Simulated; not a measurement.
# TiRh: energy against the total moment, part 3 of 4

Aim: map the energy of TiRh against its total spin moment, held by a constraint, beside free and non-magnetic runs and runs in a field. Methods of the runs shown: PAW.

DFT r²SCAN; a database cell (COD). Earlier steps stand in the parts before.

### 8 Total moment held at 1 μB, PAW

File input.yaml:

```yaml
crystal:
  lattice:
    - [2.988, 0.0, 0.0]
    - [0.0, 2.988, 0.0]
    - [0.0, 0.0, 3.35]
  atoms:
    - { symbol: Ti, position: [0.5, 0.5, 0.5], spin: 0.5 }
    - { symbol: Rh, position: [0.0, 0.0, 0.0], spin: 0.5 }
magnetization:
  spin_polarized: true
  initial_magnetization: 1.0
  spin_locking: { lock_magnetization: hard }
kpoints:
  mp_grid: { grid: [11, 11, 10] }
scf:
  occupations: { method: fermi_dirac, width: 0.05 }
  lower_state_search: "off"
hamiltonian:
  xc: r2scan
  pseudopotentials: { kind: paw }
output:
  forces: true
  stress: true
  eigenvalues: true
```

On the command line:

```
$ dft run input.yaml --threads 1 --pin off --max-ram 3072MiB --backend cpu --events-out ev --progress --plain --runs-dir out
```

The log of the run:

```text
Warning: This run holds its total moment fixed (magnetization.spin_locking.lock_magnetization: hard) and mixes its density by anderson or broyden (scf.mixing.algorithm, typed or taken by auto). Slabs with a fixed moment have converged under broyden above another state at the same moment, at the default mixing steps and at smaller ones, and under scf.lower_state_search: standard, light or off a state that such a mixer converges on is not tested for a lower one by that SCF's own steps. That does not show the result to be wrong. Run the deck again under scf.mixing.algorithm: msr1 (scf.max_iter of 400 or more; without the keys that msr1 refuses, which its refusal names) and compare the two as scf.mixing.restart in the input reference says. Such a run need not converge: where no other run does, the state stands unchecked
Warning: output.stress: scf.convergence.dr2_threshold = 1e-7 eV (the SCF's general default) is looser than the 2e-10 eV advised for a printed stress (1e-10 eV for each atom of the cell: 2). What an SCF threshold leaves in a stress goes as its square root, and in the free energy as the threshold itself, and one threshold admits the most on a small cell: of the crystals measured, under no hybrid functional and no lock of the moments, on runs that ended without the residual-converged pass, on stresses that held no estimate of that error, the worst erred by over 100 MPa in a component at 1e-7 eV an atom and by under 5 at 1e-10. Set scf.convergence.dr2_threshold to 2e-10 eV or tighter. The threshold is an SCF's pass mark: one that does not reach it within its budget of iterations ends unconverged, or closes short of it on a stop that the run arms, and scf.convergence.dr2_threshold's page says what that costs each kind of run
Engine: dft
Pseudopotentials: kind: paw
Pseudopotential: Ti, paw, valence charge 12, recommended cutoff 500 eV (meta_gga)
Pseudopotential: Rh, paw, valence charge 17, recommended cutoff 500 eV (meta_gga)
Functional definition: r2SCAN
  parameter k0 = 0.174
  parameter k1 = 0.065
  parameter a1 = 4.9479
  exchange = r2scan_x(k0 = k0, k1 = k1, a1 = a1)
  correlation = r2scan_c
Crystal: 2 atoms, lattice volume = 29.909 Å³
Basis set: ecut = 500 eV, 757 PW (Γ), exchange–correlation on 96×96×100 points (64 copies of the dense FFT grid, shifted against one another)
Bands: 19, of which v1, the nominal top of the filled ones, is band 15 counted from 1 (14 counted from 0)
Symmetry: 16 space group operations
Space group: P4/mmm (ITA 123), of the structure as read, at distance tolerance 3.1e-5 Å
Magnetic group: BNS 123.339 (UNI 999), of the structure as read, at distance tolerance 3.1e-5 Å
k-points: 126 of 1210
Non-local potential: Ti, projectors of the file, l = 0: 3, l = 1: 2, l = 2: 3, l = 3: 1
Non-local potential: Rh, projectors of the file, l = 0: 3, l = 1: 2, l = 2: 2, l = 3: 1
PAW form: soft (Blöchl's): semilocal exchange-correlation on the pseudo side does not see the compensation charge
PAW frozen core: Ti, regenerated for the run's functional (the file was generated under x = pbe(κ = 0.804, μ = 0.2195149727645171), c = pbe(β = 0.06672455060314922))
PAW frozen core: Rh, regenerated for the run's functional (the file was generated under x = pbe(κ = 0.804, μ = 0.2195149727645171), c = pbe(β = 0.06672455060314922))
PAW one-centre angular grid: Ti, 590 points (default); XC on 160 Gauss nodes
PAW one-centre angular grid: Rh, 590 points (default); XC on 160 Gauss nodes
Initial density: superposition of atomic densities (chi_scale 0.1, normalization cell)
Starting moments: Σ|m| = 1 μB on 2 of 2 sites
Initial wavefunctions: pseudopotential atomic-orbital guess
Functional: x = r2scan, c = r2scan; τ floored in thin density (d = 2e-4 eV/Å³)
SCF iter   1: F=—  HF=-8921.799874 eV  |F-HF|=—  |Δ(HF+E_count)|=         —  Δρ=6.19e-2 (↑6.19e-2 ↓5.13e-2)  dr2=3.78e0  dr2_τ=3.39e-2  dr2_m=4.53e-2  M=1.000 μB ∫|m|=1.000 μB  β_m=1.20  ethr=3.10e-3  ⟨swp⟩=4.3  Hψ=18938  notcnv=0
preconditioner: auto → none  [metal: Δε(μ)=0.020 eV  Ē_g=5.054 eV  σ=0.050 eV  W_gap=0.10  n_scr=6 (ndim 8)  ℏωp=24.5 eV  f_vac=0.000  D(μ)=2.00/eV (n_scr^D=18)  sad-step TF]
SCF iter   2: F=—  HF=-8921.264998 eV  |F-HF|=—  |Δ(HF+E_count)|=   5.35e-1  Δρ=2.76e-2 (↑2.63e-2 ↓2.76e-2)  dr2=8.12e-1  dr2_τ=1.69e-2  dr2_m=3.42e-3  M=1.000 μB ∫|m|=1.001 μB  β_m=1.20  ethr=3.10e-3  ⟨swp⟩=2.6  Hψ=10270  notcnv=0  defer=30  κ⁻¹=1.0e0(r=1)
SCF iter   3: F=—  HF=-8921.169628 eV  |F-HF|=—  |Δ(HF+E_count)|=   9.54e-2  Δρ=1.95e-2 (↑1.95e-2 ↓1.66e-2)  dr2=4.31e-1  dr2_τ=7.54e-3  dr2_m=2.94e-3  M=1.000 μB ∫|m|=1.006 μB  β_m=1.20  ethr=2.80e-3  ⟨swp⟩=2.6  Hψ=8401  notcnv=0  defer=36  κ⁻¹=2.5e-1(r=2)
SCF iter   4: F=—  HF=-8921.135694 eV  |F-HF|=—  |Δ(HF+E_count)|=   3.39e-2  Δρ=5.77e-3 (↑5.77e-3 ↓5.62e-3)  dr2=1.39e-2  dr2_τ=5.81e-4  dr2_m=1.23e-4  M=1.000 μB ∫|m|=1.010 μB  β_m=1.20  ethr=1.49e-3  ⟨swp⟩=2.2  Hψ=7249  notcnv=0  defer=35  κ⁻¹=8.5e-3(r=3)
SCF iter   5: F=—  HF=-8921.148648 eV  |F-HF|=—  |Δ(HF+E_count)|=   1.30e-2  Δρ=3.75e-3 (↑3.64e-3 ↓3.75e-3)  dr2=5.59e-3  dr2_τ=2.50e-4  dr2_m=7.63e-5  M=1.000 μB ∫|m|=1.010 μB  β_m=1.20  ethr=4.80e-5  ⟨swp⟩=2.3  Hψ=7709  notcnv=0  defer=31  κ⁻¹=6.7e-4(r=4)
SCF iter   6: F=—  HF=-8921.157090 eV  |F-HF|=—  |Δ(HF+E_count)|=   8.44e-3  Δρ=7.19e-4 (↑7.19e-4 ↓7.04e-4)  dr2=1.66e-4  dr2_τ=1.28e-5  dr2_m=2.09e-5  M=1.000 μB ∫|m|=1.011 μB  β_m=1.20  ethr=1.93e-5  ⟨swp⟩=2.0  Hψ=9514  notcnv=0  defer=31  κ⁻¹=9.6e-5(r=5)
SCF iter   7: F=—  HF=-8921.157741 eV  |F-HF|=—  |Δ(HF+E_count)|=   6.52e-4  Δρ=3.35e-4 (↑3.35e-4 ↓3.09e-4)  dr2=2.49e-5  dr2_τ=1.76e-6  dr2_m=1.16e-5  M=1.000 μB ∫|m|=1.013 μB  β_m=1.20  ethr=5.71e-7  ⟨swp⟩=2.0  Hψ=8362  notcnv=0  defer=31  κ⁻¹=6.8e-6(r=6)
SCF iter   8: F=—  HF=-8921.157901 eV  |F-HF|=—  |Δ(HF+E_count)|=   1.59e-4  Δρ=1.70e-4 (↑1.70e-4 ↓1.47e-4)  dr2=5.74e-6  dr2_τ=4.09e-7  dr2_m=2.67e-6  M=1.000 μB ∫|m|=1.013 μB  β_m=1.20  ethr=8.59e-8  ⟨swp⟩=2.1  Hψ=6968  notcnv=0  defer=31  κ⁻¹=1.4e-6(r=7)
SCF iter   9: F=—  HF=-8921.157999 eV  |F-HF|=—  |Δ(HF+E_count)|=   9.83e-5  Δρ=7.74e-5 (↑7.74e-5 ↓7.47e-5)  dr2=8.15e-7  dr2_τ=8.91e-8  dr2_m=9.80e-7  M=1.000 μB ∫|m|=1.013 μB  β_m=1.20  ethr=1.98e-8  ⟨swp⟩=2.0  Hψ=8512  notcnv=0  defer=31  κ⁻¹=1.9e-7(r=8)
SCF iter  10: F=—  HF=-8921.158027 eV  |F-HF|=—  |Δ(HF+E_count)|=   2.84e-5  Δρ=4.62e-5 (↑4.62e-5 ↓4.48e-5)  dr2=1.72e-7  dr2_τ=4.11e-8  dr2_m=4.40e-7  M=1.000 μB ∫|m|=1.014 μB  β_m=1.20  ethr=2.81e-9  ⟨swp⟩=2.0  Hψ=8535  notcnv=0  defer=31  κ⁻¹=1.7e-7(r=8)
SCF iter  11: F=—  HF=-8921.158038 eV  |F-HF|=—  |Δ(HF+E_count)|=   1.08e-5  Δρ=2.16e-5 (↑2.15e-5 ↓2.16e-5)  dr2=3.19e-8  dr2_τ=1.01e-8  dr2_m=9.92e-8  M=1.000 μB ∫|m|=1.014 μB  β_m=1.20  ethr=3.45e-10  ⟨swp⟩=6.2  Hψ=21822  notcnv=0  κ⁻¹=7.6e-8(r=8)
SCF iter  12: F=—  HF=-8921.158041 eV  |F-HF|=—  |Δ(HF+E_count)|=   2.35e-6  Δρ=1.10e-5 (↑1.09e-5 ↓1.10e-5)  dr2=9.79e-9  dr2_τ=2.10e-9  dr2_m=2.51e-8  M=1.000 μB ∫|m|=1.014 μB  β_m=1.20  ethr=1.10e-10  ⟨swp⟩=4.9  Hψ=20530  notcnv=0  κ⁻¹=9.6e-7(r=8)
iter 13 did not close the SCF: its close was put off for a magnetic moment that had not settled (scf_convergence_deferred on its scf_iter line)
SCF iter  13: F=-8921.158042 eV  HF=-8921.158042 eV  |F-HF|=7.56e-8  |Δ(HF+E_count)|=   1.02e-6  Δρ=3.91e-6 (↑3.17e-6 ↓3.91e-6)  dr2=2.14e-9  dr2_τ=1.82e-10  dr2_m=2.09e-9  M=1.000 μB ∫|m|=1.014 μB  β_m=1.20  ethr=3.38e-11  ⟨swp⟩=5.0  Hψ=20787  notcnv=0  κ⁻¹=3.0e-7(r=8)
SCF iter  14: F=-8921.158042 eV  HF=-8921.158042 eV  |F-HF|=1.25e-8  |Δ(HF+E_count)|=   8.20e-8  Δρ=2.05e-6 (↑2.05e-6 ↓1.75e-6)  dr2=1.13e-9  dr2_τ=3.68e-11  dr2_m=3.18e-10  M=1.000 μB ∫|m|=1.014 μB  ethr=7.36e-12  ⟨swp⟩=1.2  Hψ=14482  notcnv=0
SCF 1 converged in 14 iterations: F = -8921.158042 eV  dr2 = 1.13e-9
this state was not tested for a lower state beside it, because the mixer in use, unlike msr1, does not test its closes by its own steps (another_mixer; see scf.mixing.algorithm and scf.lower_state_search)
SCF converged after 14 iterations
Magnetization: 1.0000 μB (15.0000 up, 14.0000 down)
Absolute magnetization: 1.0112 μB (∫|ρ↑−ρ↓|, with the PAW one-centre terms)
Spin contamination: 0.0083 ħ² per cell (⟨S²⟩ above its minimum at these occupations)
Per-site moments (μB) at R_I (Å): [(0.6192342691119107, 1.112197995033371), (0.19866944497299913, 1.112197995033371)]
Free energy (F): -8921.158042 eV
Harris-Foulkes:  -8921.158042 eV  (|F-HF|=1.25e-8)
Internal energy: -8921.142107 eV  (E = F + TS)
E sigma→0 (E₀):  -8921.150074 eV
Entropy (-TS):   -0.015935 eV (-7.968 meV/atom)
Fermi energy:    18.240894 (↑ 18.525749, ↓ 17.956039) eV
--- Per-component energies (eV) ---
  E_band       = -288.762265
  E_kinetic    = 846.607957
  E_local      = -2475.811545  (includes V_loc(G=0)·N_el)
  E_nonlocal   = 361.922653
  E_hartree    = 925.640088
  E_xc         = -310.707158
  E_vxc        = -448.968032  (∫ρ·V_xc dr)
  E_paw        = -4660.832718  (= ΣΔE_a)
  E_vpaw       = -454.680760  (= ΣTr[D̂ρ^β])
  E_aug_tail   = 0.000751  (compensation charges beyond the density's cutoff)
  E_vtau       = 30.887131  (kinetic-family band-sum trace: ∫τ·v_τ [+ j·A + Jᵃ·Aᵃ] dr)
  E_ewald      = -3607.338717
  E_core_change = -0.623417  (= ΣΔE_core)
  E_smearing   = -0.015935  (= −TS)
  E_closure    = -0.000000  (closes the sum)
  Σ components = -8921.158042   (vs F -8921.158042, Δ=0.00e0)
--- Forces (eV/Å), atoms counted from 1 ---
  atom   1  Ti     0.00000000     0.00000000     0.00000000
  atom   2  Rh    -0.00000000     0.00000000     0.00000000
  max |Σ_I F_I| component: 4.73e-29 eV/Å
--- Stress (GPa, compression-positive) ---
       -2.402792       0.000000       0.000000
        0.000000      -2.402792       0.000000
        0.000000       0.000000      -0.683697
  P = ⅓ Tr σ = -1.8298 GPa (-18.298 kbar)
--- Band table (eV; the first three rows and the last of 252) ---
  k-point 0 ↑: bands = ["-62.8005", "-41.7233", "-29.9084", "-29.8259", "-29.8259", "-16.8420", "-16.7711", "-16.7711", "10.4519", "12.8025", "12.9382", "15.7886", "15.7886", "16.5459", "18.3692", "19.4983", "20.9374", "20.9374", "21.0081"]
  k-point 1 ↑: bands = ["-62.8003", "-41.7230", "-29.9113", "-29.8254", "-29.8254", "-16.8533", "-16.7715", "-16.7715", "10.6286", "12.9021", "13.0125", "15.7989", "15.7989", "16.5802", "18.2290", "19.4696", "20.7157", "20.7157", "20.9518"]
  k-point 2 ↑: bands = ["-62.7997", "-41.7221", "-29.9189", "-29.8242", "-29.8242", "-16.8826", "-16.7723", "-16.7723", "11.1358", "13.1748", "13.2249", "15.8310", "15.8310", "16.6740", "17.8480", "19.3402", "20.1947", "20.1947", "20.8011"]
  k-point 125 ↓: bands = ["-62.5669", "-40.8839", "-29.7321", "-29.7317", "-29.7083", "-16.1984", "-16.1984", "-16.1977", "13.9875", "14.3810", "14.4264", "16.6410", "16.9302", "17.0042", "17.6120", "18.4861", "21.3358", "22.0533", "26.8653"]
```

Wall time 35 s (1 thread of Arm Neoverse V1, shared host); peak memory 0.48 GiB.

Read from it: total moment 1.00 μB; site moments Ti1 0.62, Rh2 0.20 μB; pressure -1.83 GPa; no gap.

### 9 Total moment held at 1.6 μB, PAW

Changes to input.yaml since step 8:

```diff
@@ -6,7 +6,7 @@
   atoms:
-    - { symbol: Ti, position: [0.5, 0.5, 0.5], spin: 0.5 }
-    - { symbol: Rh, position: [0.0, 0.0, 0.0], spin: 0.5 }
+    - { symbol: Ti, position: [0.5, 0.5, 0.5], spin: 0.8 }
+    - { symbol: Rh, position: [0.0, 0.0, 0.0], spin: 0.8 }
 magnetization:
   spin_polarized: true
-  initial_magnetization: 1.0
+  initial_magnetization: 1.6
   spin_locking: { lock_magnetization: hard }
```

On the command line:

```
$ dft run input.yaml --threads 1 --pin off --max-ram 3072MiB --backend cpu --events-out ev --progress --plain --runs-dir out
```

The log of the run:

```text
Warning: This run holds its total moment fixed (magnetization.spin_locking.lock_magnetization: hard) and mixes its density by anderson or broyden (scf.mixing.algorithm, typed or taken by auto). Slabs with a fixed moment have converged under broyden above another state at the same moment, at the default mixing steps and at smaller ones, and under scf.lower_state_search: standard, light or off a state that such a mixer converges on is not tested for a lower one by that SCF's own steps. That does not show the result to be wrong. Run the deck again under scf.mixing.algorithm: msr1 (scf.max_iter of 400 or more; without the keys that msr1 refuses, which its refusal names) and compare the two as scf.mixing.restart in the input reference says. Such a run need not converge: where no other run does, the state stands unchecked
Warning: output.stress: scf.convergence.dr2_threshold = 1e-7 eV (the SCF's general default) is looser than the 2e-10 eV advised for a printed stress (1e-10 eV for each atom of the cell: 2). What an SCF threshold leaves in a stress goes as its square root, and in the free energy as the threshold itself, and one threshold admits the most on a small cell: of the crystals measured, under no hybrid functional and no lock of the moments, on runs that ended without the residual-converged pass, on stresses that held no estimate of that error, the worst erred by over 100 MPa in a component at 1e-7 eV an atom and by under 5 at 1e-10. Set scf.convergence.dr2_threshold to 2e-10 eV or tighter. The threshold is an SCF's pass mark: one that does not reach it within its budget of iterations ends unconverged, or closes short of it on a stop that the run arms, and scf.convergence.dr2_threshold's page says what that costs each kind of run
[... 10 set-up lines as earlier in the session ...]
Crystal: 2 atoms, lattice volume = 29.909 Å³
Basis set: ecut = 500 eV, 757 PW (Γ), exchange–correlation on 96×96×100 points (64 copies of the dense FFT grid, shifted against one another)
Bands: 20, of which v1, the nominal top of the filled ones, is band 15 counted from 1 (14 counted from 0)
[... 2 set-up lines as earlier in the session ...]
Magnetic group: BNS 123.339 (UNI 999), of the structure as read, at distance tolerance 3.1e-5 Å
k-points: 126 of 1210
[... 8 set-up lines as earlier in the session ...]
Starting moments: Σ|m| = 1.6 μB on 2 of 2 sites
[... 2 set-up lines as earlier in the session ...]
SCF iter   1: F=—  HF=-8921.390887 eV  |F-HF|=—  |Δ(HF+E_count)|=         —  Δρ=6.54e-2 (↑6.54e-2 ↓4.83e-2)  dr2=3.89e0  dr2_τ=3.97e-2  dr2_m=9.85e-2  M=1.600 μB ∫|m|=1.600 μB  β_m=1.20  ethr=3.10e-3  ⟨swp⟩=4.2  Hψ=19524  notcnv=0
preconditioner: auto → none  [metal: Δε(μ)=0.009 eV  Ē_g=5.686 eV  σ=0.050 eV  W_gap=0.05  n_scr=6 (ndim 8)  ℏωp=24.5 eV  f_vac=0.000  D(μ)=2.51/eV (n_scr^D=28)  sad-step TF]
SCF iter   2: F=—  HF=-8920.953600 eV  |F-HF|=—  |Δ(HF+E_count)|=   4.37e-1  Δρ=2.60e-2 (↑2.44e-2 ↓2.60e-2)  dr2=6.64e-1  dr2_τ=1.88e-2  dr2_m=6.40e-3  M=1.600 μB ∫|m|=1.600 μB  β_m=1.20  ethr=3.10e-3  ⟨swp⟩=2.7  Hψ=11106  notcnv=0  defer=133  κ⁻¹=1.0e0(r=1)
SCF iter   3: F=—  HF=-8920.875143 eV  |F-HF|=—  |Δ(HF+E_count)|=   7.85e-2  Δρ=1.67e-2 (↑1.67e-2 ↓1.40e-2)  dr2=2.61e-1  dr2_τ=4.93e-3  dr2_m=4.23e-3  M=1.600 μB ∫|m|=1.605 μB  β_m=1.20  ethr=2.29e-3  ⟨swp⟩=2.7  Hψ=8998  notcnv=0  defer=133  κ⁻¹=1.6e-1(r=2)
SCF iter   4: F=—  HF=-8920.859302 eV  |F-HF|=—  |Δ(HF+E_count)|=   1.58e-2  Δρ=6.02e-3 (↑6.02e-3 ↓5.47e-3)  dr2=1.25e-2  dr2_τ=4.77e-4  dr2_m=4.23e-4  M=1.600 μB ∫|m|=1.609 μB  β_m=1.20  ethr=9.02e-4  ⟨swp⟩=2.0  Hψ=7635  notcnv=0  defer=133  κ⁻¹=8.0e-3(r=3)
SCF iter   5: F=—  HF=-8920.873930 eV  |F-HF|=—  |Δ(HF+E_count)|=   1.46e-2  Δρ=3.71e-3 (↑3.50e-3 ↓3.71e-3)  dr2=5.11e-3  dr2_τ=2.18e-4  dr2_m=7.11e-5  M=1.600 μB ∫|m|=1.609 μB  β_m=1.20  ethr=4.30e-5  ⟨swp⟩=2.7  Hψ=9554  notcnv=0  defer=130  κ⁻¹=8.0e-4(r=4)
SCF iter   6: F=—  HF=-8920.881293 eV  |F-HF|=—  |Δ(HF+E_count)|=   7.36e-3  Δρ=1.30e-3 (↑1.16e-3 ↓1.30e-3)  dr2=5.64e-4  dr2_τ=3.19e-5  dr2_m=3.89e-5  M=1.600 μB ∫|m|=1.610 μB  β_m=1.20  ethr=1.76e-5  ⟨swp⟩=2.0  Hψ=9819  notcnv=0  defer=130  κ⁻¹=1.7e-4(r=5)
SCF iter   7: F=—  HF=-8920.882570 eV  |F-HF|=—  |Δ(HF+E_count)|=   1.28e-3  Δρ=3.55e-4 (↑3.55e-4 ↓3.11e-4)  dr2=3.13e-5  dr2_τ=1.81e-6  dr2_m=1.07e-5  M=1.600 μB ∫|m|=1.611 μB  β_m=1.20  ethr=1.94e-6  ⟨swp⟩=2.0  Hψ=8607  notcnv=0  defer=130  κ⁻¹=1.2e-5(r=6)
SCF iter   8: F=—  HF=-8920.882722 eV  |F-HF|=—  |Δ(HF+E_count)|=   1.51e-4  Δρ=1.81e-4 (↑1.81e-4 ↓1.54e-4)  dr2=7.99e-6  dr2_τ=3.70e-7  dr2_m=1.76e-6  M=1.600 μB ∫|m|=1.611 μB  β_m=1.20  ethr=1.08e-7  ⟨swp⟩=2.1  Hψ=7304  notcnv=0  defer=130  κ⁻¹=1.8e-6(r=7)
SCF iter   9: F=—  HF=-8920.882810 eV  |F-HF|=—  |Δ(HF+E_count)|=   8.85e-5  Δρ=8.66e-5 (↑8.28e-5 ↓8.66e-5)  dr2=1.57e-6  dr2_τ=8.47e-8  dr2_m=6.44e-7  M=1.600 μB ∫|m|=1.612 μB  β_m=1.20  ethr=2.75e-8  ⟨swp⟩=2.0  Hψ=8603  notcnv=0  defer=130  κ⁻¹=2.0e-7(r=8)
SCF iter  10: F=—  HF=-8920.882840 eV  |F-HF|=—  |Δ(HF+E_count)|=   3.00e-5  Δρ=3.92e-5 (↑3.92e-5 ↓3.87e-5)  dr2=2.55e-7  dr2_τ=2.41e-8  dr2_m=2.04e-7  M=1.600 μB ∫|m|=1.612 μB  β_m=1.20  ethr=5.40e-9  ⟨swp⟩=2.0  Hψ=8641  notcnv=0  defer=130  κ⁻¹=3.8e-7(r=8)
SCF iter  11: F=—  HF=-8920.882847 eV  |F-HF|=—  |Δ(HF+E_count)|=   6.79e-6  Δρ=1.48e-5 (↑1.45e-5 ↓1.48e-5)  dr2=3.50e-8  dr2_τ=4.28e-9  dr2_m=2.59e-8  M=1.600 μB ∫|m|=1.612 μB  β_m=1.20  ethr=3.45e-10  ⟨swp⟩=7.3  Hψ=22568  notcnv=0  κ⁻¹=1.5e-7(r=8)
SCF iter  12: F=—  HF=-8920.882848 eV  |F-HF|=—  |Δ(HF+E_count)|=   6.96e-7  Δρ=7.42e-6 (↑7.34e-6 ↓7.42e-6)  dr2=1.12e-8  dr2_τ=9.09e-10  dr2_m=5.13e-9  M=1.600 μB ∫|m|=1.612 μB  β_m=1.20  ethr=1.21e-10  ⟨swp⟩=4.0  Hψ=15777  notcnv=0  κ⁻¹=9.5e-7(r=8)
SCF iter  13: F=-8920.882848 eV  HF=-8920.882848 eV  |F-HF|=1.97e-8  |Δ(HF+E_count)|=   2.92e-7  Δρ=2.34e-6 (↑1.56e-6 ↓2.34e-6)  dr2=1.55e-9  dr2_τ=5.14e-11  dr2_m=2.19e-10  M=1.600 μB ∫|m|=1.612 μB  ethr=3.85e-11  ⟨swp⟩=5.0  Hψ=20000  notcnv=0
SCF 1 converged in 13 iterations: F = -8920.882848 eV  dr2 = 1.55e-9
this state was not tested for a lower state beside it, because the mixer in use, unlike msr1, does not test its closes by its own steps (another_mixer; see scf.mixing.algorithm and scf.lower_state_search)
SCF converged after 13 iterations
Magnetization: 1.6000 μB (15.3000 up, 13.7000 down)
Absolute magnetization: 1.6070 μB (∫|ρ↑−ρ↓|, with the PAW one-centre terms)
Spin contamination: 0.0104 ħ² per cell (⟨S²⟩ above its minimum at these occupations)
Per-site moments (μB) at R_I (Å): [(0.8670839694733598, 1.112197995033371), (0.40995442864651715, 1.112197995033371)]
Free energy (F): -8920.882848 eV
Harris-Foulkes:  -8920.882848 eV  (|F-HF|=1.97e-8)
Internal energy: -8920.867902 eV  (E = F + TS)
E sigma→0 (E₀):  -8920.875375 eV
Entropy (-TS):   -0.014946 eV (-7.473 meV/atom)
Fermi energy:    18.064885 (↑ 18.674352, ↓ 17.455418) eV
--- Per-component energies (eV) ---
  E_band       = -286.242035
  E_kinetic    = 847.740891
  E_local      = -2479.869955  (includes V_loc(G=0)·N_el)
  E_nonlocal   = 363.255178
  E_hartree    = 928.300754
  E_xc         = -310.746706
  E_vxc        = -449.072247  (∫ρ·V_xc dr)
  E_paw        = -4661.586682  (= ΣΔE_a)
  E_vpaw       = -455.831364  (= ΣTr[D̂ρ^β])
  E_aug_tail   = 0.000752  (compensation charges beyond the density's cutoff)
  E_vtau       = 30.934259  (kinetic-family band-sum trace: ∫τ·v_τ [+ j·A + Jᵃ·Aᵃ] dr)
  E_ewald      = -3607.338717
  E_core_change = -0.623417  (= ΣΔE_core)
  E_smearing   = -0.014946  (= −TS)
  E_closure    = 0.000000  (closes the sum)
  Σ components = -8920.882848   (vs F -8920.882848, Δ=0.00e0)
--- Forces (eV/Å), atoms counted from 1 ---
  atom   1  Ti     0.00000000    -0.00000000     0.00000000
  atom   2  Rh     0.00000000     0.00000000     0.00000000
  max |Σ_I F_I| component: 4.42e-29 eV/Å
--- Stress (GPa, compression-positive) ---
       -0.372338       0.000000       0.000000
        0.000000      -0.372338       0.000000
        0.000000       0.000000       1.939157
  P = ⅓ Tr σ = 0.3982 GPa (3.982 kbar)
--- Band table (eV; the first three rows and the last of 252) ---
  k-point 0 ↑: bands = ["-62.8590", "-41.6414", "-30.0168", "-29.8749", "-29.8749", "-16.8056", "-16.6906", "-16.6906", "10.3444", "12.6642", "12.8153", "15.7486", "15.7486", "16.5262", "18.3353", "19.4522", "20.9311", "20.9311", "21.0853", "24.9639"]
  k-point 1 ↑: bands = ["-62.8588", "-41.6411", "-30.0197", "-29.8744", "-29.8744", "-16.8171", "-16.6910", "-16.6910", "10.5209", "12.7643", "12.8891", "15.7590", "15.7590", "16.5601", "18.1941", "19.4204", "20.7057", "20.7057", "21.0289", "24.3154"]
  k-point 2 ↑: bands = ["-62.8582", "-41.6402", "-30.0272", "-29.8732", "-29.8732", "-16.8470", "-16.6918", "-16.6918", "11.0270", "13.0395", "13.1002", "15.7915", "15.7915", "16.6527", "17.8110", "19.2764", "20.1771", "20.1771", "20.8782", "22.9116"]
  k-point 125 ↓: bands = ["-62.4196", "-40.5100", "-29.5904", "-29.5901", "-29.5697", "-15.8559", "-15.8306", "-15.8299", "14.0731", "14.4650", "14.5096", "16.8093", "17.1883", "17.2737", "17.8726", "18.6875", "21.5913", "22.4077", "27.0383", "27.6089"]
```

Run time: 32 s. Hardware: 1 thread of Arm Neoverse V1, shared host; peak memory 0.48 GiB.

Read from it: total moment 1.60 μB; site moments Ti1 0.87, Rh2 0.41 μB; pressure 0.40 GPa; no gap.

(Part 3 of 4 ends here.)
